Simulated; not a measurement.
# Ca: single points about a listed cell

A set of self-consistent runs on Ca under further strains and shifts, swapped elements, distortions that keep the symmetry, to map its energy surface near the listed cell.

Method: DFT PBE, scalar-relativistic, plane waves, PAW.

### Step 1. The structure to begin with

The structure is orthorhombic, space group Ibam (No. 72). The conventional cell has a = 7.446 Å, b = 7.456 Å, c = 6.660 Å, α = 90.00°, β = 90.00°, γ = 90.00°. Ca (site symmetry m) is surrounded by 7 Ca at 3.60 to 3.91 Å.

As a file:

```
Ca
1.0
    -3.72277    3.72776    3.33014
     3.72277   -3.72776    3.33014
     3.72277    3.72776   -3.33014
Ca
4
Direct
  0.17042 0.67083 0.84125
  0.82958 0.32917 0.15875
  0.67042 0.82917 0.49959
  0.32958 0.17083 0.50041
```

The structure comes from the Materials Project (structure only).

### Step 2. A distortion of lower symmetry

What differs from the listed cell: strain xx, yy, zz, yz, xz, xy = +0.2, +1.3, +0.9, +0.0, +1.0, +0.0 %; atoms moved by 0.06 Å root mean square, at most 0.07 Å.

Contents of input.yaml:

```yaml
crystal:
  lattice:
    - [-3.6977359152, 3.7765983315, 3.3236526082]
    - [3.7643387775, -3.7765983315, 3.3981080641]
    - [3.6977359152, 3.7765983315, -3.3236526082]
  atoms:
    - { symbol: Ca, position: [0.1790695061, 0.6747784054, 0.8489757066] }
    - { symbol: Ca, position: [0.8183708595, 0.3252215946, 0.1484646591] }
    - { symbol: Ca, position: [0.6767569355, 0.8252215946, 0.5068507351] }
    - { symbol: Ca, position: [0.3258026989, 0.1747784054, 0.4957088993] }
basis:
  ecutwfc: 420
kpoints:
  mp_grid: { grid: [8, 8, 8] }
hamiltonian:
  xc: pbe
scf:
  occupations: { method: gaussian, width: 0.1 }
output:
  forces: true
  stress: true
  eigenvalues: true
```

What it wrote, shortened:

```text
Warning: RAYON_NUM_THREADS=1 ignored (pool sized by the plan → 1); use --threads N
[...]
Pseudopotentials: kind: paw
Pseudopotential: Ca, paw, valence charge 10, recommended cutoff 420 eV (normal), Ca.paw
Functional definition: PBE
[...]
Crystal: 4 atoms, lattice volume = 189.409 Å³
Basis set: ecut = 420 eV, 3723 PW (Γ), exchange–correlation on 90×90×90 points (8 copies of the dense FFT grid, shifted against one another)
Bands: 24, of which v1, the nominal top of the filled ones, is band 20 counted from 1 (19 counted from 0)
Symmetry: 2 space group operations
Space group: Cc (ITA 9), of the structure as read, at distance tolerance 5.7e-5 Å
k-points: 150 of 512 (time reversal used)
[...]
SCF iter   1: F=—  HF=-7266.789259 eV  |F-HF|=—  |Δ(HF+E_count)|=         —  Δρ=1.54e-3  dr2=9.42e-3  ethr=1.77e-3  ⟨swp⟩=6.6  Hψ=16746  notcnv=0
[...]
SCF iter   6: F=-7266.791186 eV  HF=-7266.791186 eV  |F-HF|=1.37e-8  |Δ(HF+E_count)|=   3.29e-7  Δρ=4.12e-6  dr2=4.72e-8  ethr=2.50e-10  ⟨swp⟩=6.1  Hψ=21457  notcnv=0
[...]
SCF converged after 6 iterations
Free energy (F): -7266.791186 eV
[...]
E sigma→0 (E₀):  -7266.781451 eV
Entropy (-TS):   -0.019469 eV (-4.867 meV/atom)
Fermi energy:    4.168570 eV
[...]
--- Forces (eV/Å), atoms counted from 1 ---
  atom   1  Ca    -0.10557528    -0.10622680    -0.03394674
  atom   2  Ca     0.10557430     0.14643718     0.03394674
  atom   3  Ca     0.10557430    -0.14643718     0.03394674
  atom   4  Ca    -0.10557528     0.10622680    -0.03394674
[...]
--- Stress (GPa, compression-positive) ---
       -0.398758       0.000000      -0.049470
        0.000000      -1.036024       0.000000
       -0.049470       0.000000      -0.644603
  P = ⅓ Tr σ = -0.6931 GPa (-6.931 kbar)
--- Band table (eV; the first three rows and the last of 150) ---
  k-point 0: bands = ["-38.1096", "-38.0985", "-38.0913", "-38.0905", "-19.1351", "-19.1223", "-19.1134", "-19.1120", "-19.1112", "-19.1059", "-19.0816", "-19.0606", "-19.0322", "-19.0256", "-19.0214", "-19.0123", "0.3507", "4.1251", "4.3493", "4.4201", "4.4921", "4.5615", "4.6226", "5.2692"]
[...]
```

Run time: 23 s. Hardware: 1 thread of an x86-64 CPU, shared host; peak memory 0.8 GiB.

### Step 3. Substitution of an element, cell strained: Ca → Be, first probe

The change: Be takes all sites of Ca, and lengths are scaled by 0.727 as a first guess of the size; strain xx, yy, zz, yz, xz, xy = -6.0, +5.5, -0.9, +0.0, +0.0, +0.0 %; atoms moved by 0.06 Å root mean square, at most 0.06 Å.

Contents of input.yaml:

```yaml
crystal:
  lattice:
    - [-2.5447250315, 2.8611067863, 2.3995679231]
    - [2.5447250315, -2.8611067863, 2.3995679231]
    - [2.5447250315, 2.8611067863, -2.3995679231]
  atoms:
    - { symbol: Be, position: [0.1778575229, 0.673914051, 0.8517715739] }
    - { symbol: Be, position: [0.8221424771, 0.326085949, 0.1482284261] }
    - { symbol: Be, position: [0.6778575229, 0.826085949, 0.5039434719] }
    - { symbol: Be, position: [0.3221424771, 0.173914051, 0.4960565281] }
basis:
  ecutwfc: 420
kpoints:
  mp_grid: { grid: [6, 6, 6] }
hamiltonian:
  xc: pbe
scf:
  occupations: { method: gaussian, width: 0.1 }
output:
  forces: true
  stress: true
  eigenvalues: true
```

What it wrote, shortened:

```text
Warning: RAYON_NUM_THREADS=1 ignored (pool sized by the plan → 1); use --threads N
[...]
Pseudopotentials: kind: paw
Pseudopotential: Be, paw, valence charge 2, recommended cutoff 420 eV (normal), Be.paw
Functional definition: PBE
[...]
Crystal: 4 atoms, lattice volume = 69.882 Å³
Basis set: ecut = 420 eV, 1385 PW (Γ), exchange–correlation on 64×64×64 points (8 copies of the dense FFT grid, shifted against one another)
Bands: 8, of which v1, the nominal top of the filled ones, is band 4 counted from 1 (3 counted from 0)
Symmetry: 8 space group operations
Space group: Ibam (ITA 72), of the structure as read, at distance tolerance 4.1e-5 Å
k-points: 46 of 216
[...]
SCF iter   1: F=—  HF=-365.980472 eV  |F-HF|=—  |Δ(HF+E_count)|=         —  Δρ=2.65e-3  dr2=8.21e-3  ethr=1.77e-3  ⟨swp⟩=4.7  Hψ=2610  notcnv=0
[...]
SCF iter   6: F=-365.978554 eV  HF=-365.978554 eV  |F-HF|=1.44e-10  |Δ(HF+E_count)|=   2.17e-8  Δρ=6.42e-7  dr2=2.11e-10  ethr=2.46e-10  ⟨swp⟩=1.3  Hψ=1153  notcnv=0
[...]
SCF converged after 6 iterations
Free energy (F): -365.978554 eV
[...]
E sigma→0 (E₀):  -365.974863 eV
Entropy (-TS):   -0.007382 eV (-1.845 meV/atom)
Fermi energy:    2.086828 eV
[...]
--- Forces (eV/Å), atoms counted from 1 ---
  atom   1  Be    -0.40915557    -0.14991910    -0.00000000
  atom   2  Be     0.40915557     0.14991910    -0.00000000
  atom   3  Be     0.40915557    -0.14991910    -0.00000000
  atom   4  Be    -0.40915557     0.14991910    -0.00000000
[...]
--- Stress (GPa, compression-positive) ---
      -20.026203       0.000000       0.000000
        0.000000     -21.368243       0.000000
        0.000000       0.000000     -24.434244
  P = ⅓ Tr σ = -21.9429 GPa (-219.429 kbar)
--- Band table (eV; the first three rows and the last of 46) ---
  k-point 0: bands = ["-4.9928", "2.4927", "2.6039", "2.8989", "3.4098", "4.2242", "4.5320", "4.7057"]
[...]
```

Run time: 0.9 s. Hardware: 1 thread of an x86-64 CPU, shared host; peak memory 0.38 GiB.

### Step 4. One element swapped, cell strained: Ca → Be

input.yaml: that of step 3 with these lines changed.

```diff
@@ -13,3 +13,3 @@
 kpoints:
-  mp_grid: { grid: [6, 6, 6] }
+  mp_grid: { grid: [12, 12, 12] }
 hamiltonian:
```

What it wrote, shortened:

```text
Warning: RAYON_NUM_THREADS=1 ignored (pool sized by the plan → 1); use --threads N
[...]
Pseudopotentials: kind: paw
Pseudopotential: Be, paw, valence charge 2, recommended cutoff 420 eV (normal), Be.paw
Functional definition: PBE
[...]
Crystal: 4 atoms, lattice volume = 69.882 Å³
Basis set: ecut = 420 eV, 1385 PW (Γ), exchange–correlation on 64×64×64 points (8 copies of the dense FFT grid, shifted against one another)
Bands: 8, of which v1, the nominal top of the filled ones, is band 4 counted from 1 (3 counted from 0)
Symmetry: 8 space group operations
Space group: Ibam (ITA 72), of the structure as read, at distance tolerance 4.1e-5 Å
k-points: 280 of 1728
[...]
SCF iter   1: F=—  HF=-365.990632 eV  |F-HF|=—  |Δ(HF+E_count)|=         —  Δρ=2.39e-3  dr2=6.36e-3  ethr=1.77e-3  ⟨swp⟩=4.8  Hψ=16089  notcnv=0
[...]
SCF iter   6: F=-365.989255 eV  HF=-365.989255 eV  |F-HF|=1.12e-10  |Δ(HF+E_count)|=   1.72e-8  Δρ=5.93e-7  dr2=1.85e-10  ethr=2.03e-10  ⟨swp⟩=1.2  Hψ=6891  notcnv=0
[...]
SCF converged after 6 iterations
Free energy (F): -365.989255 eV
[...]
E sigma→0 (E₀):  -365.986355 eV
Entropy (-TS):   -0.005801 eV (-1.450 meV/atom)
Fermi energy:    2.094690 eV
[...]
--- Forces (eV/Å), atoms counted from 1 ---
  atom   1  Be    -0.40489889    -0.15319857     0.00000000
  atom   2  Be     0.40489889     0.15319857     0.00000000
  atom   3  Be     0.40489889    -0.15319857     0.00000000
  atom   4  Be    -0.40489889     0.15319857     0.00000000
[...]
--- Stress (GPa, compression-positive) ---
      -20.017216       0.000000       0.000000
        0.000000     -21.191045       0.000000
        0.000000       0.000000     -24.827618
  P = ⅓ Tr σ = -22.0120 GPa (-220.120 kbar)
--- Band table (eV; the first three rows and the last of 280) ---
  k-point 0: bands = ["-4.9953", "2.4882", "2.6000", "2.8942", "3.4088", "4.2209", "4.5328", "4.7037"]
[...]
```

It took 4.8 s on 1 thread of an x86-64 CPU, shared host; peak memory 0.5 GiB.

### Step 5. A change within the space group

What differs from the listed cell: strain xx, yy, zz, yz, xz, xy = -2.4, -5.3, -2.2, +0.0, +0.0, +0.0 %; atoms moved by 0.25 Å root mean square, at most 0.25 Å.

Contents of input.yaml:

```yaml
crystal:
  lattice:
    - [-3.6341707984, 3.5297830363, 3.2554813066]
    - [3.6341707984, -3.5297830363, 3.2554813066]
    - [3.6341707984, 3.5297830363, -3.2554813066]
  atoms:
    - { symbol: Ca, position: [0.2025074616, 0.6805878393, 0.8830953009] }
    - { symbol: Ca, position: [0.7974925384, 0.3194121607, 0.1169046991] }
    - { symbol: Ca, position: [0.7025074616, 0.8194121607, 0.5219196222] }
    - { symbol: Ca, position: [0.2974925384, 0.1805878393, 0.4780803778] }
basis:
  ecutwfc: 420
kpoints:
  mp_grid: { grid: [8, 8, 8] }
hamiltonian:
  xc: pbe
scf:
  occupations: { method: gaussian, width: 0.1 }
output:
  forces: true
  stress: true
  eigenvalues: true
  populations: true
```

What it wrote, shortened:

```text
Warning: RAYON_NUM_THREADS=1 ignored (pool sized by the plan → 1); use --threads N
[...]
Pseudopotentials: kind: paw
Pseudopotential: Ca, paw, valence charge 10, recommended cutoff 420 eV (normal), Ca.paw
Functional definition: PBE
[...]
Crystal: 4 atoms, lattice volume = 167.043 Å³
Basis set: ecut = 420 eV, 3237 PW (Γ), exchange–correlation on 90×90×90 points (8 copies of the dense FFT grid, shifted against one another)
Bands: 24, of which v1, the nominal top of the filled ones, is band 20 counted from 1 (19 counted from 0)
Symmetry: 8 space group operations
Space group: Ibam (ITA 72), of the structure as read, at distance tolerance 5.5e-5 Å
k-points: 95 of 512
[...]
SCF iter   1: F=—  HF=-7266.624234 eV  |F-HF|=—  |Δ(HF+E_count)|=         —  Δρ=1.93e-3  dr2=1.19e-2  ethr=1.77e-3  ⟨swp⟩=6.5  Hψ=10541  notcnv=0
[...]
SCF iter   6: F=-7266.626138 eV  HF=-7266.626138 eV  |F-HF|=2.52e-9  |Δ(HF+E_count)|=   1.98e-7  Δρ=4.43e-6  dr2=5.39e-8  ethr=2.50e-10  ⟨swp⟩=7.7  Hψ=10968  notcnv=0
[...]
SCF converged after 6 iterations
Free energy (F): -7266.626138 eV
[...]
E sigma→0 (E₀):  -7266.617599 eV
Entropy (-TS):   -0.017078 eV (-4.269 meV/atom)
Fermi energy:    4.952778 eV
[...]
--- Forces (eV/Å), atoms counted from 1 ---
  atom   1  Ca    -0.41493718    -0.20438877     0.00000000
  atom   2  Ca     0.41493718     0.20438877     0.00000000
  atom   3  Ca     0.41493718    -0.20438877     0.00000000
  atom   4  Ca    -0.41493718     0.20438877     0.00000000
[...]
--- Stress (GPa, compression-positive) ---
        0.612901       0.000000       0.000000
        0.000000      -0.254774       0.000000
        0.000000       0.000000       1.996066
  P = ⅓ Tr σ = 0.7847 GPa (7.847 kbar)
--- Band table (eV; the first three rows and the last of 95) ---
[... band rows left out ...]
[...]
--- Löwdin populations: 4 sites ---
  site symbol       q [e]
     0     Ca      9.4486
     1     Ca      9.4486
     2     Ca      9.4486
     3     Ca      9.4486
  spilling = 0.055135 (of n_electrons = 40.000000)
```

Wall time 9.3 s (1 thread of an x86-64 CPU, shared host); peak memory 0.61 GiB.

Per atom:

```
atom  Löwdin electrons
 Ca1              9.45
 Ca2              9.45
 Ca3              9.45
 Ca4              9.45
```

The Löwdin counts miss 2.21 of the 40 electrons, which the atomic orbitals do not span, so they are no charges.

(Continued in part 2 of 2.)
